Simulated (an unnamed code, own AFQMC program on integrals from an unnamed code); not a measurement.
**ScB (triplet): AFQMC on the coupled-cluster ladder, def2-TZVPP**

How near does AFQMC come to the top of the ladder for ScB (triplet)?

Computed with the unnamed code, Gaussian basis, and an in-house AFQMC program on its integrals; all values are calculated.

The runs, in order: CCSD(T) on UHF; PBE (unrestricted); CCSDT(Q) on UHF; CCSD(T) on UHF; r2SCAN (unrestricted); PBE0 (unrestricted); B3LYP (unrestricted); wB97M-V (unrestricted); B2PLYP (unrestricted); Phaseless AFQMC, CISD trial on UHF; CCSD(T) on ROHF; CCSDT(Q) on ROHF.

4 further runs of the same task are left out: 4 that didn't finish.

### Step 1. What is computed

The geometry is a PBE0/def2-TZVP stationary point (not a proven minimum) of the parent state, kept for this charge and spin.

2 atoms, charge 0, spin multiplicity 3.

Atoms are counted from 1 here; the program's logs count them from 0.

Bond lengths: Sc1–B2 2.250 Å.

Geometry (Å):

```
atom   x (Å)   y (Å)   z (Å)
 Sc1  0.0000  0.0000  0.0000
  B2  0.0000  0.0000  2.2496
```

### Step 2. CCSD(T) on UHF

in.yaml

```yaml
crystal:
  periodic: [false, false, false]
  atoms:
    - {symbol: Sc, position_ang: [0.000000, 0.000000, 0.000000]}
    - {symbol: B, position_ang: [0.000000, 0.000000, 2.249600]}
basis:
  gaussian: {orbitals: def2-TZVPP}
magnetization: {spin_polarized: true, initial_magnetization: 2}
correlation: {method: ccsd_t, electrons: outside_noble_gas, hamiltonian_folder: ham}
```

Run with:

```sh
> dft run in.yaml --threads 1 --pin off --events-out ev --progress --plain --max-ram 16896MiB --backend cuda --devices 0, --max-vram 18GiB
```

What it wrote, cut to the lines that bear on the results:

```text
Functional definition: HF
  name "HF"
  cite "Fock, Z. Phys. 61, 126 (1930) doi:10.1007/BF01340294"
  parent pbe
[...]
632 factors; integrals over basis functions are off by at most 1.1e-3 eV
[...]
mean field -21341.48692811 eV, -784.2851788287 hartree, gradient 2.1e-6 eV, S^2 2.935897; 49 other end points of the search recorded, 0 dependent functions left out
determinant -21341.48692811 eV, -784.2851788287 hartree, with singles and doubles -21344.69387346 eV, -784.4030318965 hartree
determinant -21341.39096653 eV, -784.2816523056 hartree, with singles and doubles -21344.11079028 eV, -784.3816039849 hartree
determinant -21341.38408499 eV, -784.2813994137 hartree, with singles and doubles -21344.06547380 eV, -784.3799386351 hartree
determinant -21341.27024232 eV, -784.2772157728 hartree, with singles and doubles -21344.38858998 eV, -784.3918129357 hartree
determinant -21341.26652896 eV, -784.2770793092 hartree, with singles and doubles -21344.01410886 eV, -784.3780510082 hartree
determinant -21341.25669953 eV, -784.2767180843 hartree, with singles and doubles -21344.25694585 eV, -784.3869751031 hartree
determinant -21341.25043574 eV, -784.2764878945 hartree, with singles and doubles -21344.36193623 eV, -784.3908334284 hartree
determinant -21341.21662142 eV, -784.2752452412 hartree, with singles and doubles -21344.22644827 eV, -784.3858543375 hartree
[...]
determinant -21339.24789056 eV, -784.2028957162 hartree, with singles and doubles -21342.68409053 eV, -784.3291737362 hartree
determinant -21338.54597998 eV, -784.1771009783 hartree, with singles and doubles -21342.31974967 eV, -784.3157844565 hartree
determinant -21341.48692811 eV, -784.2851788287 hartree, with singles and doubles -21344.70044803 eV, -784.4032735077 hartree
determinant -21341.27024232 eV, -784.2772157728 hartree, with singles and doubles -21344.37201032 eV, -784.3912036441 hartree
determinant -21341.25669953 eV, -784.2767180843 hartree, with singles and doubles -21344.37281842 eV, -784.3912333412 hartree
determinant -21341.25043574 eV, -784.2764878945 hartree, with singles and doubles -21344.40305593 eV, -784.3923445493 hartree
determinant -21341.21662142 eV, -784.2752452412 hartree, with singles and doubles -21344.28850185 eV, -784.3881347645 hartree
determinant -21341.13733198 eV, -784.2723314080 hartree, with singles and doubles -21344.22521504 eV, -784.3858090171 hartree
determinant -21340.94506677 eV, -784.2652657918 hartree, with singles and doubles -21344.22511411 eV, -784.3858053080 hartree
10 core orbitals not correlated: weight in the atoms' cores, before any rotation towards them, 0.999 or more for the frozen orbitals, at most 0.001 for the correlated occupied ones
reference -21341.48692811 eV, -784.2851788287 hartree; 4, 2 occupied and 81, 83 virtual orbitals, 632 factors
second order -2.17701792 eV of doubles, -0.00000000 eV of singles
cycle   1  -3.21351884 eV  change    1.1e-6 eV  update   6.0e-6
[...]
cycle   3  -3.21351360 eV  change    2.7e-6 eV  update   3.6e-6
perturbative correction -0.26128260 eV, -0.0096019585 hartree
Total energy: -21344.96172431 eV, -784.4128752336 hartree
```

Wall time 26 s (1 × NVIDIA H100 80GB HBM3 with 1 thread of AMD EPYC 7R13 (Zen 3), shared host); peak host memory 1.7 GiB.

From the report: ⟨S²⟩ of the determinant 2.936 (pure triplet: 2.00); correlation -3.4748 eV; T1 0.119; largest double amplitude 0.12. The determinant is far from a pure spin state, so its energy mixes those of several spin states (harmless only where they are near-degenerate, as at dissociation).

This run also writes the integrals to the folder ham.

### Step 3. PBE (unrestricted)

Edit in.yaml of step 2 so:

```diff
@@ -8,2 +8,3 @@
 magnetization: {spin_polarized: true, initial_magnetization: 2}
-correlation: {method: ccsd_t, electrons: outside_noble_gas, hamiltonian_folder: ham}
+hamiltonian: {xc: {name: PBE}}
+output: {orbitals: {seedname: orbitals}}
```

Run with:

```sh
> dft run in.yaml --threads 1 --pin off --events-out ev --progress --plain --max-ram 5632MiB --backend cpu
```

What it wrote, cut to the lines that bear on the results:

```text
Functional definition: PBE
  name "PBE"
  cite "Perdew, Burke & Ernzerhof, Phys. Rev. Lett. 77, 3865 (1996) doi:10.1103/PhysRevLett.77.3865"
  parent pbe
[...]
608 factors; their error is unknown
[...]
mean field -21363.21189424 eV, -785.0835566083 hartree, gradient 2.9e-6 eV, S^2 2.818429; 29 other end points of the search recorded, 0 dependent functions left out
reference -21363.21192925 eV, -785.0835578947 hartree; 14, 12 occupied and 81, 83 virtual orbitals, 608 factors
Total energy: -21363.21192925 eV, -785.0835578947 hartree
```

Run time: 43 s. Hardware: 1 thread of AMD EPYC 7R13 (Zen 3), shared host; peak memory 1.7 GiB.

From the report: ⟨S²⟩ of the determinant 2.818 (pure triplet: 2.00). The determinant is far from a pure spin state, so its energy mixes those of several spin states (harmless only where they are near-degenerate, as at dissociation).

### Step 4. CCSDT(Q) on UHF

Edit in.yaml of step 3 so:

```diff
@@ -8,3 +8,2 @@
 magnetization: {spin_polarized: true, initial_magnetization: 2}
-hamiltonian: {xc: {name: PBE}}
-output: {orbitals: {seedname: orbitals}}
+correlation: {method: ccsdt_q, electrons: outside_noble_gas}
```

Run with:

```sh
> dft run in.yaml --threads 1 --pin off --events-out ev --progress --plain --max-ram 16896MiB --backend cuda --devices 0, --max-vram 18GiB
```

What it wrote, cut to the lines that bear on the results:

```text
Functional definition: HF
  name "HF"
  cite "Fock, Z. Phys. 61, 126 (1930) doi:10.1007/BF01340294"
  parent pbe
[...]
1139 factors; integrals over basis functions are off by at most 1.8e-7 eV
[...]
mean field -21341.48693207 eV, -784.2851789743 hartree, gradient 2.1e-6 eV, S^2 2.935897; 54 other end points of the search recorded, 0 dependent functions left out
determinant -21341.48693207 eV, -784.2851789743 hartree, with singles and doubles -21344.69883805 eV, -784.4032143419 hartree
determinant -21341.39097030 eV, -784.2816524440 hartree, with singles and doubles -21344.11208205 eV, -784.3816514567 hartree
determinant -21341.38408894 eV, -784.2813995588 hartree, with singles and doubles -21344.06574536 eV, -784.3799486148 hartree
determinant -21341.27024553 eV, -784.2772158907 hartree, with singles and doubles -21344.39164792 eV, -784.3919253127 hartree
[...]
determinant -21341.21662446 eV, -784.2752453529 hartree, with singles and doubles -21344.28850536 eV, -784.3881348935 hartree
determinant -21341.13733678 eV, -784.2723315842 hartree, with singles and doubles -21344.22523264 eV, -784.3858096639 hartree
determinant -21340.94507080 eV, -784.2652659398 hartree, with singles and doubles -21344.22510942 eV, -784.3858051357 hartree
10 core orbitals not correlated: weight in the atoms' cores, before any rotation towards them, 0.999 or more for the frozen orbitals, at most 0.001 for the correlated occupied ones
reference -21341.48693207 eV, -784.2851789743 hartree; 4, 2 occupied and 81, 83 virtual orbitals, 1139 factors
second order -2.17701875 eV of doubles, -0.00000000 eV of singles
cycle   1  -2.59014570 eV  change   -4.1e-1 eV  update   9.5e-2
[...]
cycle  10  -3.61889321 eV  change   -3.9e-7 eV  update   5.4e-7
perturbative correction -0.04727588 eV, -0.0017373565 hartree
Total energy: -21345.15310117 eV, -784.4199082034 hartree
```

Run time: 28 s. Hardware: 1 × NVIDIA H100 80GB HBM3 with 1 thread of AMD EPYC 7R13 (Zen 3), shared host; peak host memory 1.7 GiB.

From the report: ⟨S²⟩ of the determinant 2.936 (pure triplet: 2.00); correlation -3.6662 eV; T1 0.158; largest double amplitude 0.17. The determinant is far from a pure spin state, so its energy mixes those of several spin states (harmless only where they are near-degenerate, as at dissociation).

### Step 5. CCSD(T) on UHF

in.yaml

```yaml
crystal:
  periodic: [false, false, false]
  atoms:
    - {symbol: Sc, position_ang: [0.000000, 0.000000, 0.000000]}
    - {symbol: B, position_ang: [0.000000, 0.000000, 2.249600]}
basis:
  gaussian: {orbitals: "def2-QZVPP.json"}
magnetization: {spin_polarized: true, initial_magnetization: 2}
correlation: {method: ccsd_t, electrons: outside_noble_gas}
```

The command is unchanged.

What it wrote, cut to the lines that bear on the results:

```text
Functional definition: HF
  name "HF"
  cite "Fock, Z. Phys. 61, 126 (1930) doi:10.1007/BF01340294"
  parent pbe
[...]
970 factors; integrals over basis functions are off by at most 7.5e-4 eV
[...]
mean field -21341.90881153 eV, -784.3006827584 hartree, gradient 3.0e-6 eV, S^2 2.936602; 60 other end points of the search recorded, 0 dependent functions left out
determinant -21341.90881153 eV, -784.3006827584 hartree, with singles and doubles -21345.22623187 eV, -784.4225957074 hartree
determinant -21341.82034386 eV, -784.2974316315 hartree, with singles and doubles -21344.65977577 eV, -784.4017788296 hartree
determinant -21341.69436828 eV, -784.2928021141 hartree, with singles and doubles -21344.56407390 eV, -784.3982618508 hartree
determinant -21341.68554446 eV, -784.2924778448 hartree, with singles and doubles -21344.80264072 eV, -784.4070290195 hartree
[...]
determinant -21341.64526821 eV, -784.2909977201 hartree, with singles and doubles -21344.79491176 eV, -784.4067449856 hartree
determinant -21341.56634995 eV, -784.2880975274 hartree, with singles and doubles -21344.72307131 eV, -784.4041048977 hartree
determinant -21341.37688804 eV, -784.2811349307 hartree, with singles and doubles -21344.72843820 eV, -784.4043021272 hartree
determinant -21340.65137556 eV, -784.2544728389 hartree, with singles and doubles -21345.03174147 eV, -784.4154483167 hartree
10 core orbitals not correlated: weight in the atoms' cores, before any rotation towards them, 0.999 or more for the frozen orbitals, at most 0.001 for the correlated occupied ones
reference -21341.90881153 eV, -784.3006827584 hartree; 4, 2 occupied and 136, 138 virtual orbitals, 970 factors
second order -2.30506175 eV of doubles, -0.00000000 eV of singles
cycle   1  -3.28153602 eV  change    4.5e-7 eV  update   5.5e-6
perturbative correction -0.27119261 eV, -0.0099661447 hartree
Total energy: -21345.46154016 eV, -784.4312431275 hartree
```

Run time: 36 s. Hardware: 1 × NVIDIA H100 80GB HBM3 with 1 thread of AMD EPYC 7R13 (Zen 3), shared host; peak host memory 1.7 GiB.

From the report: ⟨S²⟩ of the determinant 2.937 (pure triplet: 2.00); correlation -3.5527 eV; T1 0.115; largest double amplitude 0.11. The determinant is far from a pure spin state, so its energy mixes those of several spin states (harmless only where they are near-degenerate, as at dissociation).

### Step 6. r2SCAN (unrestricted)

in.yaml

```yaml
crystal:
  periodic: [false, false, false]
  atoms:
    - {symbol: Sc, position_ang: [0.000000, 0.000000, 0.000000]}
    - {symbol: B, position_ang: [0.000000, 0.000000, 2.249600]}
basis:
  gaussian: {orbitals: def2-TZVPP}
magnetization: {spin_polarized: true, initial_magnetization: 2}
hamiltonian: {xc: {name: r2SCAN}}
```

Run with:

```sh
> dft run in.yaml --threads 1 --pin off --events-out ev --progress --plain --max-ram 5632MiB --backend cpu
```

What it wrote, cut to the lines that bear on the results:

```text
Functional definition: r2SCAN
  name "r2SCAN"
  cite "Furness, Kaplan, Ning, Perdew & Sun, J. Phys. Chem. Lett. 11, 8208 (2020) doi:10.1021/acs.jpclett.0c02405"
  cite "Furness, Kaplan, Ning, Perdew & Sun, J. Phys. Chem. Lett. 11, 9248 (2020) doi:10.1021/acs.jpclett.0c03077"
  parent r2scan
[...]
608 factors; their error is unknown
[...]
mean field -21368.88101790 eV, -785.2918930600 hartree, gradient 1.1e-5 eV, S^2 2.890971; 23 other end points of the search recorded, 0 dependent functions left out
reference -21368.88104156 eV, -785.2918939296 hartree; 14, 12 occupied and 81, 83 virtual orbitals, 608 factors
Total energy: -21368.88104156 eV, -785.2918939296 hartree
```

Run time: 1.9 min. Hardware: 1 thread of AMD EPYC 7R13 (Zen 3), shared host; peak memory 1.7 GiB.

From the report: ⟨S²⟩ of the determinant 2.891 (pure triplet: 2.00). The determinant is far from a pure spin state, so its energy mixes those of several spin states (harmless only where they are near-degenerate, as at dissociation).

### Step 7. PBE0 (unrestricted)

Edit in.yaml of step 6 so:

```diff
@@ -8,2 +8,3 @@
 magnetization: {spin_polarized: true, initial_magnetization: 2}
-hamiltonian: {xc: {name: r2SCAN}}
+hamiltonian: {xc: {name: PBE0}}
+output: {orbitals: {seedname: orbitals}}
```

Same command.

What it wrote, cut to the lines that bear on the results:

```text
Functional definition: PBE0
  name "PBE0"
  cite "Adamo & Barone, J. Chem. Phys. 110, 6158 (1999) doi:10.1063/1.478522"
  cite "Perdew, Burke & Ernzerhof, Phys. Rev. Lett. 77, 3865 (1996) doi:10.1103/PhysRevLett.77.3865"
  parent pbe
[...]
711 factors; their error is unknown
[...]
mean field -21363.99580867 eV, -785.1123649323 hartree, gradient 1.4e-5 eV, S^2 2.821329; 14 other end points of the search recorded, 0 dependent functions left out
reference -21363.99583536 eV, -785.1123659131 hartree; 14, 12 occupied and 81, 83 virtual orbitals, 711 factors
Total energy: -21363.99583536 eV, -785.1123659131 hartree
```

It took 24 s on 1 thread of AMD EPYC 7R13 (Zen 3), shared host; peak memory 1.8 GiB.

From the report: ⟨S²⟩ of the determinant 2.821 (pure triplet: 2.00). The determinant is far from a pure spin state, so its energy mixes those of several spin states (harmless only where they are near-degenerate, as at dissociation).

### Step 8. B3LYP (unrestricted)

Edit in.yaml of step 7 so:

```diff
@@ -8,3 +8,2 @@
 magnetization: {spin_polarized: true, initial_magnetization: 2}
-hamiltonian: {xc: {name: PBE0}}
-output: {orbitals: {seedname: orbitals}}
+hamiltonian: {xc: {name: B3LYP}}
```

Launched as before.

What it wrote, cut to the lines that bear on the results:

```text
Functional definition: B3LYP
  name "B3LYP"
  cite "Stephens, Devlin, Chabalowski & Frisch, J. Phys. Chem. 98, 11623 (1994) doi:10.1021/j100096a001"
  cite "Becke, Phys. Rev. A 38, 3098 (1988) doi:10.1103/PhysRevA.38.3098"
  cite "Lee, Yang & Parr, Phys. Rev. B 37, 785 (1988) doi:10.1103/PhysRevB.37.785"
  cite "Vosko, Wilk & Nusair, Can. J. Phys. 58, 1200 (1980) doi:10.1139/p80-159"
[...]
711 factors; their error is unknown
[...]
mean field -21370.73609887 eV, -785.3600660283 hartree, gradient 1.9e-5 eV, S^2 2.779900; 15 other end points of the search recorded, 0 dependent functions left out
reference -21370.73627641 eV, -785.3600725526 hartree; 14, 12 occupied and 81, 83 virtual orbitals, 711 factors
Total energy: -21370.73627641 eV, -785.3600725526 hartree
```

Run time: 28 s. Hardware: 1 thread of AMD EPYC 7R13 (Zen 3), shared host; peak memory 1.8 GiB.

From the report: ⟨S²⟩ of the determinant 2.780 (pure triplet: 2.00). The determinant is far from a pure spin state, so its energy mixes those of several spin states (harmless only where they are near-degenerate, as at dissociation).

### Step 9. wB97M-V (unrestricted)

Edit in.yaml of step 8 so:

```diff
@@ -8,2 +8,3 @@
 magnetization: {spin_polarized: true, initial_magnetization: 2}
-hamiltonian: {xc: {name: B3LYP}}
+hamiltonian: {xc: {name: wB97M-V}}
+output: {orbitals: {seedname: orbitals}}
```

Same command.

What it wrote, cut to the lines that bear on the results:

```text
Functional definition: wB97M-V
  name "wB97M-V"
  cite "Mardirossian & Head-Gordon, J. Chem. Phys. 144, 214110 (2016) doi:10.1063/1.4952647"
  cite "Becke, J. Chem. Phys. 107, 8554 (1997) doi:10.1063/1.475007"
  cite "Vydrov & Van Voorhis, J. Chem. Phys. 133, 244103 (2010) doi:10.1063/1.3521275"
  # Of w^i u^j: cxij and so on, Table III.
[...]
  gx(w, u) = 1 - cx + cx01*u + cx10*w
  gss(w, u) = css00 + css04*u^4 + css10*w + css20*w^2 + css43*w^4*u^3
  gos(w, u) = cos00 + cos10*w + (cos20 + cos21*u)*w^2 + (cos60 + cos61*u)*w^6
[...]
      + integral(e_c_pw_mod_opposite_spin*gos(b97_w_opposite, b97_u_opposite)) + vv10(b, c)
660 factors; their error is unknown
156 factors; integrals over basis functions are off by at most 8.8e-5 eV
[...]
mean field -21368.39762943 eV, -785.2741288613 hartree, gradient 2.3e-5 eV, S^2 2.751537; 16 other end points of the search recorded, 0 dependent functions left out
reference -21368.39766439 eV, -785.2741301463 hartree; 14, 12 occupied and 81, 83 virtual orbitals, 660 factors
Total energy: -21368.39766439 eV, -785.2741301463 hartree
```

Run time: 2.2 min. Hardware: 1 thread of AMD EPYC 7R13 (Zen 3), shared host; peak memory 1.8 GiB.

From the report: ⟨S²⟩ of the determinant 2.752 (pure triplet: 2.00). The determinant is far from a pure spin state, so its energy mixes those of several spin states (harmless only where they are near-degenerate, as at dissociation).

### Step 10. B2PLYP (unrestricted)

Edit in.yaml of step 9 so:

```diff
@@ -8,3 +8,3 @@
 magnetization: {spin_polarized: true, initial_magnetization: 2}
-hamiltonian: {xc: {name: wB97M-V}}
-output: {orbitals: {seedname: orbitals}}
+hamiltonian: {xc: {name: B2PLYP}}
+correlation: {electrons: outside_noble_gas}
```

Launched as before.

What it wrote, cut to the lines that bear on the results:

```text
Functional definition: B2PLYP
  name "B2PLYP"
  cite "Grimme, J. Chem. Phys. 124, 034108 (2006) doi:10.1063/1.2148954"
  cite "Becke, Phys. Rev. A 38, 3098 (1988) doi:10.1103/PhysRevA.38.3098"
  cite "Lee, Yang & Parr, Phys. Rev. B 37, 785 (1988) doi:10.1103/PhysRevB.37.785"
[...]
632 factors; integrals over basis functions are off by at most 1.1e-3 eV
[...]
mean field -21361.85627940 eV, -785.0337386818 hartree, gradient 3.0e-6 eV, S^2 2.847639; 20 other end points of the search recorded, 0 dependent functions left out
10 core orbitals not correlated: weight in the atoms' cores, before any rotation towards them, 0.999 or more for the frozen orbitals, at most 0.001 for the correlated occupied ones
reference -21361.85639079 eV, -785.0337427753 hartree; 4, 2 occupied and 81, 83 virtual orbitals, 632 factors
second order -3.84772278 eV of doubles, -0.00000000 eV of singles
Total energy: -21362.89527594 eV, -785.0719211003 hartree
```

It took 65 s on 1 thread of AMD EPYC 7R13 (Zen 3), shared host; peak memory 1.8 GiB.

From the report: ⟨S²⟩ of the determinant 2.848 (pure triplet: 2.00). The determinant is far from a pure spin state, so its energy mixes those of several spin states (harmless only where they are near-degenerate, as at dissociation).

[end of part 1 of 2]
